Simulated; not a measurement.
# Al4C3: one candidate structure, part 3 of 3

Where does Al4C3 go from the start given, structure reported for this formula (R-3m, No. 166)?

DFT PBE, scalar-relativistic, plane waves, PAW.

**4. Relaxing cell and atoms**

File input.yaml:

```yaml
crystal:
  lattice:
    - [1.677359874, 0.9684241748, 8.3742113133]
    - [-1.677359874, 0.9684241748, 8.3742113133]
    - [0.0, -1.9368483495, 8.3742113133]
  atoms:
    - { symbol: Al, position: [0.1298575751, 0.1298575751, 0.1298575751] }
    - { symbol: Al, position: [0.8701424249, 0.8701424249, 0.8701424249] }
    - { symbol: Al, position: [0.293497448, 0.293497448, 0.293497448] }
    - { symbol: Al, position: [0.706502552, 0.706502552, 0.706502552] }
    - { symbol: C, position: [0.216757536, 0.216757536, 0.216757536] }
    - { symbol: C, position: [0.783242464, 0.783242464, 0.783242464] }
    - { symbol: C, position: [0.0, 0.0, 0.0] }
basis:
  ecutwfc: 420
kpoints:
  mp_grid: { grid: [12, 12, 12] }
hamiltonian:
  xc: pbe
scf:
  occupations: { method: gaussian, width: 0.02 }
output:
  forces: true
  stress: true
  eigenvalues: true
relax:
  adjacent_minimum: "off"
  f_tol: 0.01
  max_steps: 80
  cell: { stress_tol: 0.05 }
```

The run is started by

```
$ dft run input.yaml --threads 1 --pin off --max-ram 2560MiB --backend cpu --events-out ev --progress --plain --runs-dir out
```

The program printed:

```text
Warning: RAYON_NUM_THREADS=1 ignored (pool sized by the plan → 1); use --threads N
basis.fft_grid_basis auto: the FFT boxes are laid along the combinations [[1, 0, -1], [0, 1, -1], [0, 0, 1]] of the cell's own vectors, 3.355, 3.355 and 8.595 Å long. The dense box has 24×24×60 points. Along the cell's own vectors, as sized, it would have 60×60×60, 6.25 times as many. Of the 12 symmetry operations that the crystal satisfies within crystal.symmetry.tolerance (time reversal apart; of a slab, those that keep its plane) the dense box along the cell's own vectors carries 12, and the one as laid loses 8 of those. basis.fft_grid_basis: typed keeps the cell's own vectors: state it where this run's energies or levels are differenced outside the engine with another run's, or held beside a run that keeps those vectors.
Engine: dft, aarch64-unknown-linux-gnu
Pseudopotentials: kind: paw
Pseudopotential: Al, paw, valence charge 3, recommended cutoff 420 eV (normal), Al.paw
Pseudopotential: C, paw, valence charge 4, recommended cutoff 420 eV (normal), C.paw
Functional definition: PBE
  parameter kappa = 0.804
  parameter beta = 0.06672455060314922
  exchange = pbe_x(kappa = kappa, mu = beta*pi^2/3)
  correlation = pbe_c(beta = beta)
Crystal: 7 atoms, lattice volume = 81.618 Å³
Basis set: ecut = 420 eV, 1629 PW (Γ), FFT grids on a1−a3, a2−a3, a3, exchange–correlation on 48×48×120 points (8 copies of the dense FFT grid, shifted against one another)
Bands: 19, of which v1, the nominal top of the filled ones, is band 12 counted from 1 (11 counted from 0)
Symmetry: 12 space group operations
Space group: R-3m (ITA 166), of the structure as read, at distance tolerance 4.3e-5 Å
k-points: 189 of 1728
Non-local potential: Al, projectors of the file, l = 0: 2, l = 1: 2, l = 2: 1
Non-local potential: C, projectors of the file, l = 0: 2, l = 1: 2, l = 2: 1
PAW form: soft (Blöchl's): semilocal exchange-correlation on the pseudo side does not see the compensation charge
PAW one-centre angular grid: Al, 110 points (default); XC on 64 Gauss nodes
PAW one-centre angular grid: C, 110 points (default); XC on 64 Gauss nodes
Initial density: superposition of atomic densities (neutral atoms: chi_scale 0, normalization atom), corrected by the library's trained network
Initial wavefunctions: pseudopotential atomic-orbital guess
Functional: x = pbe(κ = 0.804, μ = 0.2195149727645171), c = pbe(β = 0.06672455060314922)
SCF iter   1: F=—  HF=-2903.473455 eV  |F-HF|=—  |Δ(HF+E_count)|=         —  Δρ=1.66e-3  dr2=1.50e-3  ethr=1.77e-3  ⟨swp⟩=6.5  Hψ=21423  notcnv=0  defer=14
preconditioner: auto → none  [insulator: Δε(μ)=1.329 eV  Ē_g=10.266 eV  σ=0.020 eV  W_gap=1.00  n_scr=16 (ndim 8)  ℏωp=20.1 eV  f_vac=0.000  D(μ)=0.00/eV (n_scr^D=0)  ε∞_Penn≈4.8]
SCF iter   2: F=—  HF=-2903.473843 eV  |F-HF|=—  |Δ(HF+E_count)|=   3.88e-4  Δρ=7.81e-4  dr2=3.72e-4  ethr=6.24e-6  ⟨swp⟩=2.0  Hψ=7882  notcnv=0  defer=330
SCF iter   3: F=—  HF=-2903.474091 eV  |F-HF|=—  |Δ(HF+E_count)|=   2.48e-4  Δρ=2.46e-4  dr2=1.55e-4  ethr=1.55e-6  ⟨swp⟩=2.1  Hψ=4728  notcnv=0  defer=330
SCF iter   4: F=—  HF=-2903.474073 eV  |F-HF|=—  |Δ(HF+E_count)|=   1.80e-5  Δρ=6.93e-5  dr2=3.69e-6  ethr=6.46e-7  ⟨swp⟩=2.1  Hψ=4586  notcnv=0  defer=330
SCF iter   5: F=—  HF=-2903.473949 eV  |F-HF|=—  |Δ(HF+E_count)|=   1.23e-4  Δρ=2.70e-5  dr2=6.67e-7  ethr=1.54e-8  ⟨swp⟩=2.0  Hψ=5318  notcnv=0  defer=330
SCF iter   6: F=-2903.473949 eV  HF=-2903.473949 eV  |F-HF|=7.62e-9  |Δ(HF+E_count)|=   1.50e-7  Δρ=5.45e-6  dr2=2.05e-8  ethr=4.17e-10  ⟨swp⟩=7.3  Hψ=16887  notcnv=0
SCF 1 converged in 6 iterations: F = -2903.473949 eV  dr2 = 2.05e-8
relax step   1: F+E_penalty+E_count = -2903.47394917 eV  Δ(F+E_penalty+E_count) = +0.000e0 eV  max|allowed force component| = 1.615e-2 eV/Å  Δτ_max = 0.0000 Å  P = +0.002 GPa  Ω = 81.618 Å³  (6 SCF iters, dr2 threshold 1.00e-7 eV, accepted)
Crystal: 7 atoms, lattice volume = 81.625 Å³
Initial density: handed on by an earlier stage of this run
Initial wavefunctions: those handed on with the density
iter 1 solved again at ethr=1.61e-8 eV; its pass at ethr=3.10e-3 eV (dr2=3.87e-6 eV) is discarded
SCF iter   1: F=—  HF=-2903.474073 eV  |F-HF|=—  |Δ(HF+E_count)|=         —  Δρ=5.13e-5  dr2=3.89e-6  ethr=1.61e-8  ⟨swp⟩=2.5  Hψ=21372  notcnv=0
preconditioner: auto → none  [insulator: Δε(μ)=1.328 eV  Ē_g=10.266 eV  σ=0.020 eV  W_gap=1.00  n_scr=16 (ndim 8)  ℏωp=20.1 eV  f_vac=0.000  D(μ)=0.00/eV (n_scr^D=0)  ε∞_Penn≈4.8]
SCF iter   2: F=—  HF=-2903.473950 eV  |F-HF|=—  |Δ(HF+E_count)|=   1.23e-4  Δρ=2.44e-5  dr2=6.49e-7  ethr=1.61e-8  ⟨swp⟩=2.1  Hψ=5408  notcnv=0
SCF iter   3: F=—  HF=-2903.473949 eV  |F-HF|=—  |Δ(HF+E_count)|=   1.24e-7  Δρ=7.36e-6  dr2=6.79e-8  ethr=2.70e-9  ⟨swp⟩=2.4  Hψ=5316  notcnv=0
iter 4 did not close the SCF: its close was put off for the readings that it lacked (scf_convergence_deferred on its scf_iter line)
SCF iter   4: F=-2903.473949 eV  HF=-2903.473949 eV  |F-HF|=2.77e-9  |Δ(HF+E_count)|=   8.43e-9  Δρ=2.85e-6  dr2=6.20e-9  ethr=2.83e-10  ⟨swp⟩=2.0  Hψ=5043  notcnv=0
iter 5 did not close the SCF: its close was put off for the readings that it lacked (scf_convergence_deferred on its scf_iter line)
SCF iter   5: F=-2903.473949 eV  HF=-2903.473949 eV  |F-HF|=1.16e-10  |Δ(HF+E_count)|=  2.71e-10  Δρ=8.46e-7  dr2=4.33e-10  ethr=2.58e-11  ⟨swp⟩=2.0  Hψ=5096  notcnv=0
SCF iter   6: F=-2903.473949 eV  HF=-2903.473949 eV  |F-HF|=6.37e-12  |Δ(HF+E_count)|=  3.41e-11  Δρ=2.02e-7  dr2=2.81e-11  ethr=1.80e-12  ⟨swp⟩=1.0  Hψ=9835  notcnv=0
SCF 2 converged in 6 iterations: F = -2903.473949 eV  dr2 = 2.81e-11
relax step   2: F+E_penalty+E_count = -2903.47394948 eV  Δ(F+E_penalty+E_count) = -3.154e-7 eV  max|allowed force component| = 3.338e-3 eV/Å  Δτ_max = 0.0007 Å  P = -0.004 GPa  Ω = 81.625 Å³  energy of the carried Pulay correction = -8.814e-6 eV  (6 SCF iters, dr2 threshold 1.63e-8 eV, accepted)
Crystal: 7 atoms, lattice volume = 81.623 Å³
iter 1 solved again at ethr=2.05e-9 eV; its pass at ethr=3.10e-3 eV (dr2=4.91e-7 eV) is discarded
SCF iter   1: F=—  HF=-2903.474078 eV  |F-HF|=—  |Δ(HF+E_count)|=         —  Δρ=2.19e-5  dr2=5.64e-7  ethr=2.05e-9  ⟨swp⟩=2.3  Hψ=20557  notcnv=0
SCF iter   2: F=—  HF=-2903.473955 eV  |F-HF|=—  |Δ(HF+E_count)|=   1.23e-4  Δρ=8.30e-6  dr2=1.29e-7  ethr=2.05e-9  ⟨swp⟩=2.0  Hψ=5856  notcnv=0
SCF iter   3: F=—  HF=-2903.473955 eV  |F-HF|=—  |Δ(HF+E_count)|=   2.44e-8  Δρ=4.03e-6  dr2=2.24e-8  ethr=5.39e-10  ⟨swp⟩=2.3  Hψ=4951  notcnv=0
iter 4 did not close the SCF: its close was put off for the readings that it lacked (scf_convergence_deferred on its scf_iter line)
SCF iter   4: F=-2903.473955 eV  HF=-2903.473955 eV  |F-HF|=1.57e-10  |Δ(HF+E_count)|=   5.10e-9  Δρ=1.34e-6  dr2=5.66e-10  ethr=9.35e-11  ⟨swp⟩=2.2  Hψ=5088  notcnv=0
iter 5 did not close the SCF: its close was put off for the readings that it lacked (scf_convergence_deferred on its scf_iter line)
SCF iter   5: F=-2903.473955 eV  HF=-2903.473955 eV  |F-HF|=9.09e-12  |Δ(HF+E_count)|=  2.11e-10  Δρ=3.55e-7  dr2=4.56e-11  ethr=2.36e-12  ⟨swp⟩=2.6  Hψ=5862  notcnv=0
SCF iter   6: F=-2903.473955 eV  HF=-2903.473955 eV  |F-HF|=4.55e-13  |Δ(HF+E_count)|=  1.64e-11  Δρ=5.80e-8  dr2=1.55e-12  ethr=1.00e-12  ⟨swp⟩=1.0  Hψ=7943  notcnv=0
SCF 3 converged in 6 iterations: F = -2903.473955 eV  dr2 = 1.55e-12
relax step   3: F+E_penalty+E_count = -2903.47395468 eV  Δ(F+E_penalty+E_count) = -5.198e-6 eV  max|allowed force component| = 2.720e-3 eV/Å  Δτ_max = 0.0002 Å  P = -0.003 GPa  Ω = 81.623 Å³  energy of the carried Pulay correction = -7.138e-6 eV  (6 SCF iters, dr2 threshold 9.51e-9 eV, accepted)
Initial wavefunctions: pseudopotential atomic-orbital guess (no wavefunctions were taken with the density)
iter 1 solved again at ethr=8.93e-8 eV; its pass at ethr=3.10e-3 eV (dr2=2.14e-5 eV) is discarded
SCF iter   1: F=—  HF=-2903.474084 eV  |F-HF|=—  |Δ(HF+E_count)|=         —  Δρ=6.34e-6  dr2=3.12e-8  ethr=8.93e-8  ⟨swp⟩=3.0  Hψ=32264  notcnv=0
SCF iter   2: F=—  HF=-2903.473961 eV  |F-HF|=—  |Δ(HF+E_count)|=   1.23e-4  Δρ=4.21e-6  dr2=3.53e-8  ethr=1.30e-10  ⟨swp⟩=3.1  Hψ=7149  notcnv=0
SCF iter   3: F=—  HF=-2903.473961 eV  |F-HF|=—  |Δ(HF+E_count)|=   7.07e-9  Δρ=2.52e-6  dr2=5.35e-9  ethr=1.30e-10  ⟨swp⟩=2.3  Hψ=5100  notcnv=0
SCF iter   4: F=—  HF=-2903.473961 eV  |F-HF|=—  |Δ(HF+E_count)|=  3.00e-10  Δρ=1.80e-6  dr2=2.58e-9  ethr=2.23e-11  ⟨swp⟩=1.0  Hψ=3591  notcnv=0
SCF iter   5: F=—  HF=-2903.473961 eV  |F-HF|=—  |Δ(HF+E_count)|=  8.41e-11  Δρ=1.23e-6  dr2=1.16e-9  ethr=1.07e-11  ⟨swp⟩=1.0  Hψ=3591  notcnv=0
SCF iter   6: F=—  HF=-2903.473961 eV  |F-HF|=—  |Δ(HF+E_count)|=  1.68e-11  Δρ=7.40e-7  dr2=4.18e-10  ethr=4.84e-12  ⟨swp⟩=1.0  Hψ=3591  notcnv=0
SCF iter   7: F=—  HF=-2903.473961 eV  |F-HF|=—  |Δ(HF+E_count)|=  1.82e-12  Δρ=4.31e-7  dr2=1.43e-10  ethr=1.74e-12  ⟨swp⟩=1.0  Hψ=3591  notcnv=0
SCF iter   8: F=-2903.473961 eV  HF=-2903.473961 eV  |F-HF|=1.09e-11  |Δ(HF+E_count)|=  1.36e-12  Δρ=2.04e-7  dr2=3.09e-11  ethr=1.00e-12  ⟨swp⟩=4.0  Hψ=10265  notcnv=0
SCF 4 converged in 8 iterations: F = -2903.473961 eV  dr2 = 3.09e-11
relax step   4: F+E_penalty+E_count = -2903.47396129 eV  Δ(F+E_penalty+E_count) = -6.611e-6 eV  max|allowed force component| = 2.724e-3 eV/Å  Δτ_max = 0.0000 Å  P = -0.003 GPa  Ω = 81.623 Å³  stress off target by 3.18e-2 GPa  SCF on the basis re-selected at this cell (its energy is not comparable with the rows above)  (8 SCF iters)
basis re-selected at this cell: Δ(F+E_penalty+E_count) = -6.611e-6 eV, ΔP = +0.000 GPa vs the last step (what re-selecting the basis moved, of the pressure what is left beyond the Pulay correction that the steps carried, after the strain that the cell walked since its last selection, with what the two solves' SCF thresholds leave and, on support functions, any second-order correction that the steps lacked; it is no measure of the basis error at this ecutwfc). This SCF's stress stands 3.18e-2 GPa from its target on what of the cell is left free (relax.cell.stress_tol is 5.00e-2 GPa) and its largest allowed force component is 2.72e-3 eV/Å (relax.f_tol is 1.00e-2 eV/Å): within both
SCF converged after 8 iterations
Free energy (F): -2903.473961 eV
Harris-Foulkes:  -2903.473961 eV  (|F-HF|=1.09e-11)
Internal energy: -2903.473961 eV  (E = F + TS)
E sigma→0 (E₀):  -2903.473961 eV
Fermi energy:    8.650842 eV
--- Per-component energies (eV) ---
  E_band       = 67.235837
  E_kinetic    = 368.792913
  E_local      = -325.678934  (includes V_loc(G=0)·N_el)
  E_nonlocal   = 119.734470
  E_hartree    = 119.477538
  E_xc         = -307.561957
  E_vxc        = -300.384035  (∫ρ·V_xc dr)
  E_paw        = -2166.998396  (= ΣΔE_a)
  E_vpaw       = -34.183671  (= ΣTr[D̂ρ^β])
  E_aug_tail   = 0.000011  (compensation charges beyond the density's cutoff)
  E_ewald      = -711.239607
  E_smearing   = -0.000000  (= −TS)
  E_closure    = -0.000000  (closes the sum)
  Σ components = -2903.473961   (vs F -2903.473961, Δ=0.00e0)
--- Forces (eV/Å), atoms counted from 1 ---
  atom   1  Al     0.00000000     0.00000000     0.00272394
  atom   2  Al    -0.00000000    -0.00000000    -0.00272394
  atom   3  Al     0.00000000    -0.00000000    -0.00090306
  atom   4  Al    -0.00000000     0.00000000     0.00090306
  atom   5  C     -0.00000000     0.00000000     0.00088348
  atom   6  C     -0.00000000    -0.00000000    -0.00088348
  atom   7  C      0.00000000     0.00000000     0.00000000
  max |Σ_I F_I| component: 5.78e-18 eV/Å
--- Stress (GPa, compression-positive) ---
        0.011516       0.000000      -0.000000
        0.000000       0.011516      -0.000000
       -0.000000      -0.000000      -0.031773
  P = ⅓ Tr σ = -0.0029 GPa (-0.029 kbar)
--- Band table (eV; the first three rows and the last of 189) ---
  k-point 0: bands = ["-5.5678", "-4.3884", "-3.2684", "2.3676", "2.6971", "6.7795", "6.7795", "7.2025", "7.2025", "7.6336", "7.9869", "7.9869", "10.8861", "12.0282", "13.3800", "13.5454", "13.5454", "15.0879", "15.7752"]
  k-point 1: bands = ["-5.4684", "-4.3029", "-3.1836", "2.3825", "2.8183", "6.1885", "6.6240", "6.7688", "7.0803", "7.5297", "7.6593", "7.9563", "11.2824", "12.3328", "13.0566", "13.8216", "13.8509", "14.7469", "15.1064"]
  k-point 2: bands = ["-5.1741", "-4.0513", "-2.9399", "2.4695", "3.0705", "4.9428", "5.8629", "6.2617", "6.6171", "6.7803", "7.4986", "7.8453", "11.5003", "12.3816", "13.3216", "13.5228", "14.2049", "14.6199", "15.1234"]
  k-point 188: bands = ["-5.3442", "-4.9320", "-2.6919", "0.8622", "5.3431", "5.7494", "6.7384", "6.7384", "7.2962", "7.2962", "7.9267", "7.9267", "11.1611", "12.8180", "13.4050", "13.6533", "13.6533", "14.5509", "15.4516"]
--- Relaxed structure (3 steps of the walk, 3 accepted, 1 SCFs on fresh bases) ---
  F+E_penalty+E_count = -2903.47396129 eV   max|allowed force component| = 2.724e-3 eV/Å   (the final SCF, on the basis selected at the relaxed cell)
  cell:  # Å, volume = 81.6233 Å³
    - [1.6773141547816741, 0.9683977787954365, 8.375192572988354]
    - [-1.6773141547816741, 0.9683977787954365, 8.375192572988354]
    - [-8.884070897714241e-36, -1.9367955575408669, 8.375192572994136]
  atoms:
    - { symbol: Al, position: [0.1298773223513848, 0.1298773223513848, 0.12987732235138483] }
    - { symbol: Al, position: [0.8701226776486152, 0.8701226776486152, 0.8701226776486154] }
    - { symbol: Al, position: [0.2934761517754002, 0.2934761517754002, 0.29347615177540026] }
    - { symbol: Al, position: [0.7065238482245998, 0.7065238482245998, 0.7065238482245999] }
    - { symbol: C, position: [0.2167556867117926, 0.2167556867117926, 0.21675568671179268] }
    - { symbol: C, position: [0.7832443132882073, 0.7832443132882073, 0.7832443132882076] }
    - { symbol: C, position: [-9.24779772350917e-22, -9.24779772350922e-22, -9.247797723893394e-22] }
```

Wall time 51 s (1 thread of Arm Neoverse V2, shared host); peak memory 0.52 GiB.

Step by step:

```csv
step,E - E(step 1) (eV/cell),largest force component (eV/Å),pressure (GPa),volume (Å³)
1,0.0000,0.0162,0.00,81.62
2,0.0000,0.0033,0.00,81.62
3,0.0000,0.0027,0.00,81.62
4,0.0000,0.0027,0.00,81.62
```

Step 1 is the start. Step 4 repeats the geometry before it on a plane-wave basis chosen anew for that cell, so its energy need not be comparable with the rows above.

Lengths and angles in the start's conventional setting:

|  | before | after | change |
| --- | --- | --- | --- |
| a (Å) | 3.355 | 3.355 | 0.0 % |
| b (Å) | 3.355 | 3.355 | 0.0 % |
| c (Å) | 25.123 | 25.126 | 0.0 % |
| volume (Å³/atom) | 11.66 | 11.66 | 0.0 % |
| shortest distance (Å) | 1.928 | 1.928 | 0.0 % |
| space group (0.01 Å) | R-3m | R-3m | same |

Forces and stress were held to the start's 12 operations: a distortion of lower symmetry was not tested.

**5. Results**

The summary covers parts 1 to 3. Changes of volume or cell count from the first structure of part 1.

Formation energies count from the elements, computed with the same settings in runs not shown here.

```
                          quantity                                                                        value
               cell (conventional)  a = 3.355 Å, b = 3.355 Å, c = 25.126 Å, α = 90.00°, β = 90.00°, γ = 120.00°
                       space group                                                               R-3m (No. 166)
                            volume                                                                11.66 Å³/atom
                   gap on the mesh                                                                      1.33 eV
formation energy from the elements                                                               -0.089 eV/atom
```

In words: The space group stayed R-3m, and from the first guess the volume went from 11.42 to 11.66 Å³/atom. With -0.09 eV/atom it lies under the elements, which doesn't yet make it stable against other compounds of them.

The gaps are Kohn-Sham values of a semilocal functional, not quasiparticle or optical gaps. Such gaps usually fall short of the measured ones.
